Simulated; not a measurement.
**BrGeH4OP: a spread of methods and bases**

How do the results and run time of BrGeH4OP respond when the settings are drawn wide?

The runs use an electronic-structure code, Gaussian basis; the settings change from run to run.

**1. The relaxed structure**

The structure was relaxed beforehand with PBE0-D4 in a triple-zeta def2 set.

SMILES `[OH][GeH]([PH2])[Br]`, 8 atoms, charge 0, spin multiplicity 1.

Atoms are counted from 1 here; the program's logs count them from 0.

Bond lengths: O1–Ge2 1.770 Å, O1–H5 0.961 Å, Ge2–P3 2.301 Å, Ge2–Br4 2.318 Å, Ge2–H6 1.540 Å, P3–H7 1.423 Å, P3–H8 1.421 Å. Angles: Ge2–O1–H5 113.2°, O1–Ge2–P3 104.8°, O1–Ge2–Br4 109.1°, O1–Ge2–H6 110.2°, P3–Ge2–Br4 108.1°, P3–Ge2–H6 119.1°, Br4–Ge2–H6 105.3°, Ge2–P3–H7 92.2°, Ge2–P3–H8 91.4°, H7–P3–H8 92.9°.

**2. BCCD(T)/def2-SVP**

This run has atoms shaken by 0.08 Å, 1 DIIS vectors.

in.yaml reads:

```yaml
crystal:
  periodic: [false, false, false]
  atoms:
    - {symbol: O, position_ang: [0.281482, 1.670236, -1.041537]}
    - {symbol: Ge, position_ang: [-0.543459, 0.134455, -0.048995]}
    - {symbol: P, position_ang: [1.214333, -1.423591, -0.095332]}
    - {symbol: Br, position_ang: [-2.339888, -0.514145, -0.692459]}
    - {symbol: H, position_ang: [-0.399132, 2.207277, -1.217896]}
    - {symbol: H, position_ang: [-0.558820, 0.768942, 1.413566]}
    - {symbol: H, position_ang: [1.898752, -0.812720, 0.700281]}
    - {symbol: H, position_ang: [0.678181, -2.054501, 0.919981]}
basis:
  gaussian: {orbitals: def2-SVP}
hamiltonian: {xc: {name: HF}}
correlation: {method: bccd_t, diis_vectors: 1}
```

Launch:

```
$ dft run in.yaml --threads 4 --pin off --events-out ev --progress --plain --max-ram 10444MiB
```

The log of the run:

```text
Functional definition: HF
  name "HF"
  cite "Fock, Z. Phys. 61, 126 (1930) doi:10.1007/BF01340294"
  parent pbe
  exchange = exact_x
  correlation = 0
1114 factors; integrals over basis functions are off by at most 1.3e-3 eV
mean field evaluation 1: about -137820.3261 eV, gradient 4.0e1 eV
mean field evaluation 2: about -137820.3439 eV, gradient 4.0e1 eV
mean field evaluation 4: about -137823.9998 eV, gradient 2.9e0 eV
mean field evaluation 8: about -137824.0500 eV, gradient 3.8e-4 eV
mean field evaluation 16: about -137824.0270 eV, gradient 2.3e-1 eV
mean field -137824.04995611 eV, -5064.9404153908 hartree, gradient 3.5e-6 eV, S^2 0.000000; 0 other end points of the search recorded, 0 dependent functions left out
24 core orbitals not correlated: weight in the atoms' cores, before any rotation towards them, 1.000 or more for the frozen orbitals, at most 0.000 for the correlated occupied ones
reference -137824.04995611 eV, -5064.9404153908 hartree; 23, 23 occupied and 69, 69 virtual orbitals, 1114 factors
second order -20.98759650 eV of doubles, -0.00000000 eV of singles
cycle   1  -20.96422081 eV  change    2.3e-2 eV  update   1.1e-1
cycle   2  -21.50559720 eV  change   -5.4e-1 eV  update   3.4e-2
cycle   3  -21.53368638 eV  change   -2.8e-2 eV  update   1.8e-2
cycle   4  -21.57479144 eV  change   -4.1e-2 eV  update   6.8e-3
cycle   5  -21.58162449 eV  change   -6.8e-3 eV  update   4.1e-3
cycle   6  -21.58660620 eV  change   -5.0e-3 eV  update   1.8e-3
cycle   7  -21.58739932 eV  change   -7.9e-4 eV  update   1.2e-3
cycle   8  -21.58858412 eV  change   -1.2e-3 eV  update   5.8e-4
cycle   9  -21.58873898 eV  change   -1.5e-4 eV  update   3.5e-4
cycle  10  -21.58883900 eV  change   -1.0e-4 eV  update   1.6e-4
cycle  11  -21.58883604 eV  change    3.0e-6 eV  update   9.9e-5
cycle  12  -21.58885376 eV  change   -1.8e-5 eV  update   5.1e-5
cycle  13  -21.58884240 eV  change    1.1e-5 eV  update   2.6e-5
perturbative correction -0.63007128 eV, -0.0231546925 hartree
Total energy: -137846.26886980 eV, -5065.7569454082 hartree
```

Wall time 15 s (4 threads of Arm Neoverse V1, shared host); peak memory 0.64 GiB.

**3. RPBE/def2-SVP**

Set apart from the defaults: relativity set to scalar, the search for lower states set to off.

in.yaml reads:

```yaml
crystal:
  periodic: [false, false, false]
  atoms:
    - {symbol: O, position_ang: [0.180539, 1.478755, -1.124033]}
    - {symbol: Ge, position_ang: [-0.386027, 0.249606, 0.017071]}
    - {symbol: P, position_ang: [1.167416, -1.441457, -0.124243]}
    - {symbol: Br, position_ang: [-2.422881, -0.582090, -0.714081]}
    - {symbol: H, position_ang: [-0.407604, 2.235855, -1.186831]}
    - {symbol: H, position_ang: [-0.676129, 0.888963, 1.388004]}
    - {symbol: H, position_ang: [2.074111, -0.752448, 0.728611]}
    - {symbol: H, position_ang: [0.562875, -2.134385, 0.959600]}
basis:
  gaussian: {orbitals: def2-SVP}
hamiltonian: {xc: {name: RPBE}, pseudopotentials: {relativity: scalar}}
scf: {lower_state_search: off}
```

Same command.

The log of the run:

```text
Functional definition: RPBE
  name "RPBE"
  cite "Hammer, Hansen & Nørskov, Phys. Rev. B 59, 7413 (1999) doi:10.1103/PhysRevB.59.7413"
  cite "Perdew, Burke & Ernzerhof, Phys. Rev. Lett. 77, 3865 (1996) doi:10.1103/PhysRevLett.77.3865"
  parameter kappa = 0.804
  parameter beta = 0.06672455060314922
  exchange = rpbe_x(kappa = kappa, mu = beta*pi^2/3)
  correlation = pbe_c(beta = beta)
these checks for a lower state are left out or cut short: stability, starts, cluster_reference, orbital_swaps, neighbouring_geometries, increment
1278 factors; their error is unknown
mean field evaluation 1: about -139092.6677 eV, gradient 5.7e1 eV
mean field evaluation 2: about -139032.8509 eV, gradient 1.6e2 eV
mean field evaluation 4: about -139098.1136 eV, gradient 1.2e1 eV
mean field evaluation 8: about -139098.4093 eV, gradient 2.3e-1 eV
mean field evaluation 16: about -139098.3116 eV, gradient 1.4e-4 eV
mean field -139098.31160725 eV, -5111.7686673443 hartree, gradient 2.5e-6 eV, S^2 0.000000; 0 other end points of the search recorded, 0 dependent functions left out
reference -139098.31163997 eV, -5111.7686685470 hartree; 47, 47 occupied and 69, 69 virtual orbitals, 1278 factors
Total energy: -139098.31163997 eV, -5111.7686685470 hartree
Relativity: scalar
Checks for a lower state left out: stability, starts, cluster_reference, orbital_swaps, neighbouring_geometries, increment
```

Wall time 0.8 s (4 threads of Arm Neoverse V1, shared host); peak memory 0.44 GiB.

**4. HF/ANO-RCC-VTZP**

Edit in.yaml of step 3 so:

```diff
@@ -12,4 +12,4 @@
 basis:
-  gaussian: {orbitals: def2-SVP}
-hamiltonian: {xc: {name: RPBE}, pseudopotentials: {relativity: scalar}}
-scf: {lower_state_search: off}
+  gaussian: {orbitals: ANO-RCC-VTZP}
+hamiltonian: {xc: {name: HF}}
+output: {forces: true}
```

Launched as before.

The log of the run:

```text
Functional definition: HF
  name "HF"
  cite "Fock, Z. Phys. 61, 126 (1930) doi:10.1007/BF01340294"
  parent pbe
  exchange = exact_x
  correlation = 0
1294 factors; integrals over basis functions are off by at most 9.0e-4 eV
mean field evaluation 1: about -139332.1692 eV, gradient 3.9e1 eV
mean field evaluation 2: about -139332.3512 eV, gradient 3.9e1 eV
mean field evaluation 4: about -139335.6313 eV, gradient 3.7e0 eV
mean field evaluation 8: about -139335.6997 eV, gradient 4.0e-1 eV
mean field -139335.70104170 eV, -5120.4925681520 hartree, gradient 2.2e-5 eV, S^2 0.000000; 0 other end points of the search recorded, 0 dependent functions left out
the calculation of the forces begins
reference -139335.70104170 eV, -5120.4925681520 hartree; 47, 47 occupied and 159, 159 virtual orbitals, 1294 factors
Total energy: -139335.70104170 eV, -5120.4925681520 hartree
Relativity: scalar
Atom 0 at     0.180539     1.478755    -1.124033 Å, force    -1.077485     0.538850     0.435662 eV/Å
Atom 1 at    -0.386027     0.249606     0.017071 Å, force     0.196286     0.515971    -0.214649 eV/Å
Atom 2 at     1.167416    -1.441457    -0.124243 Å, force     0.033445     0.054375     0.741242 eV/Å
Atom 3 at    -2.422881    -0.582090    -0.714081 Å, force    -0.090903     0.014225    -0.029701 eV/Å
Atom 4 at    -0.407604     2.235855    -1.186831 Å, force     0.769178    -0.806123    -0.039697 eV/Å
Atom 5 at    -0.676129     0.888963     1.388004 Å, force     0.095818    -0.143401    -0.316276 eV/Å
Atom 6 at     2.074111    -0.752448     0.728611 Å, force    -0.072515    -0.163374    -0.278918 eV/Å
Atom 7 at     0.562875    -2.134385     0.959600 Å, force     0.146177    -0.010523    -0.297663 eV/Å
Dipole moment:     0.155647     0.164253     0.424044 e Å
```

Run time: 14 s. Hardware: 4 threads of Arm Neoverse V1, shared host; peak memory 0.69 GiB.

Largest force 1.281 eV/Å, dipole 2.31 D.

**5. wB97M-V/cc-pVDZ**

This run has charge +1, multiplicity 2, restricted open-shell orbitals, atoms shaken by 0.08 Å.

in.yaml reads:

```yaml
crystal:
  periodic: [false, false, false]
  atoms:
    - {symbol: O, position_ang: [0.401439, 1.511741, -1.167045]}
    - {symbol: Ge, position_ang: [-0.491055, 0.028084, 0.064223]}
    - {symbol: P, position_ang: [1.207096, -1.411610, -0.104735]}
    - {symbol: Br, position_ang: [-2.556466, -0.687122, -0.808756]}
    - {symbol: H, position_ang: [-0.422369, 2.219562, -1.169737]}
    - {symbol: H, position_ang: [-0.718036, 0.910717, 1.428947]}
    - {symbol: H, position_ang: [2.010308, -0.705103, 0.725330]}
    - {symbol: H, position_ang: [0.364480, -2.082704, 0.862576]}
basis:
  gaussian: {orbitals: cc-pVDZ}
total_charge: 1
magnetization: {spin_polarized: false, initial_magnetization: 1}
hamiltonian: {xc: {name: wB97M-V}}
```

The command is unchanged.

The log of the run:

```text
Functional definition: wB97M-V
  name "wB97M-V"
  cite "Mardirossian & Head-Gordon, J. Chem. Phys. 144, 214110 (2016) doi:10.1063/1.4952647"
  cite "Becke, J. Chem. Phys. 107, 8554 (1997) doi:10.1063/1.475007"
  cite "Vydrov & Van Voorhis, J. Chem. Phys. 133, 244103 (2010) doi:10.1063/1.3521275"
  # Of w^i u^j: cxij and so on, Table III.
  parameter omega = 0.3/bohr
  parameter cx = 0.15
  parameter cx01 = 1.007
  parameter cx10 = 0.259
  parameter css00 = 0.443
  parameter css04 = -1.437
  parameter css10 = -4.535
  parameter css20 = -3.390
  parameter css43 = 4.278
  parameter cos00 = 1.000
  parameter cos10 = 1.358
  parameter cos20 = 2.924
  parameter cos21 = -8.812
  parameter cos60 = -1.390
  parameter cos61 = 9.142
  parameter b = 6.0
  parameter c = 0.01
  gx(w, u) = 1 - cx + cx01*u + cx10*w
  gss(w, u) = css00 + css04*u^4 + css10*w + css20*w^2 + css43*w^4*u^3
  gos(w, u) = cos00 + cos10*w + (cos20 + cos21*u)*w^2 + (cos60 + cos61*u)*w^6
  exchange = spin_sum(e_x_unif_sr(omega)*gx(b97_w, b97_u_x)) + cx*exact_x_sr(omega) + exact_x_lr(omega)
  correlation = spin_sum(e_c_pw_mod_same_spin*gss(b97_w, b97_u_same))
      + integral(e_c_pw_mod_opposite_spin*gos(b97_w_opposite, b97_u_opposite)) + vv10(b, c)
1135 factors; integrals over basis functions are off by at most 1.7e-3 eV
283 factors; integrals over basis functions are off by at most 5.9e-6 eV
mean field evaluation 1: about -137934.5494 eV, gradient 7.0e1 eV
mean field evaluation 2: about -137934.5806 eV, gradient 7.0e1 eV
mean field evaluation 4: about -137942.5082 eV, gradient 3.0e1 eV
mean field evaluation 8: about -137945.4502 eV, gradient 9.7e0 eV
mean field evaluation 16: about -137946.1479 eV, gradient 1.5e-1 eV
mean field evaluation 32: about -137946.0588 eV, gradient 5.0e0 eV
mean field -137946.15090359 eV, -5069.4275424476 hartree, gradient 2.4e-5 eV, S^2 0.750000; 5 other end points of the search recorded, 0 dependent functions left out
reference -137946.15094393 eV, -5069.4275439301 hartree; 47, 46 occupied and 59, 60 virtual orbitals, 1135 factors
Total energy: -137946.15094393 eV, -5069.4275439301 hartree
```

Run time: 27 s. Hardware: 4 threads of Arm Neoverse V1, shared host; peak memory 0.69 GiB.

**6. PBEsol/aug-pcseg-2**

Options: coordinates scaled by 0.92, relativity set to none.

in.yaml reads:

```yaml
crystal:
  periodic: [false, false, false]
  atoms:
    - {symbol: O, position_ang: [0.166096, 1.360454, -1.034111]}
    - {symbol: Ge, position_ang: [-0.355145, 0.229638, 0.015705]}
    - {symbol: P, position_ang: [1.074023, -1.326141, -0.114303]}
    - {symbol: Br, position_ang: [-2.229051, -0.535523, -0.656954]}
    - {symbol: H, position_ang: [-0.374995, 2.056987, -1.091884]}
    - {symbol: H, position_ang: [-0.622039, 0.817846, 1.276964]}
    - {symbol: H, position_ang: [1.908182, -0.692252, 0.670322]}
    - {symbol: H, position_ang: [0.517845, -1.963634, 0.882832]}
basis:
  gaussian: {orbitals: aug-pcseg-2}
hamiltonian: {xc: {name: PBEsol}, pseudopotentials: {relativity: none}}
```

The command is unchanged.

The log of the run:

```text
Functional definition: PBEsol
  name "PBEsol"
  cite "Perdew et al., Phys. Rev. Lett. 100, 136406 (2008) doi:10.1103/PhysRevLett.100.136406"
  cite "Perdew, Burke & Ernzerhof, Phys. Rev. Lett. 77, 3865 (1996) doi:10.1103/PhysRevLett.77.3865"
  parent pbesol
  exchange = pbesol_x
  correlation = pbesol_c
1621 factors; their error is unknown
mean field evaluation 1: about -137826.7359 eV, gradient 7.2e1 eV
mean field evaluation 2: about -137775.9345 eV, gradient 1.6e2 eV
mean field evaluation 4: about -137835.3125 eV, gradient 1.1e1 eV
mean field evaluation 8: about -137835.5674 eV, gradient 2.0e-1 eV
mean field evaluation 16: about -137835.5013 eV, gradient 2.7e-4 eV
mean field -137835.50129334 eV, -5065.3612442720 hartree, gradient 5.2e-5 eV, S^2 0.000000; 0 other end points of the search recorded, 0 dependent functions left out
reference -137835.50136002 eV, -5065.3612467223 hartree; 47, 47 occupied and 259, 259 virtual orbitals, 1621 factors
Total energy: -137835.50136002 eV, -5065.3612467223 hartree
```

Wall time 6.5 s (4 threads of Arm Neoverse V1, shared host); peak memory 0.58 GiB.

[end of part 1 of 2]
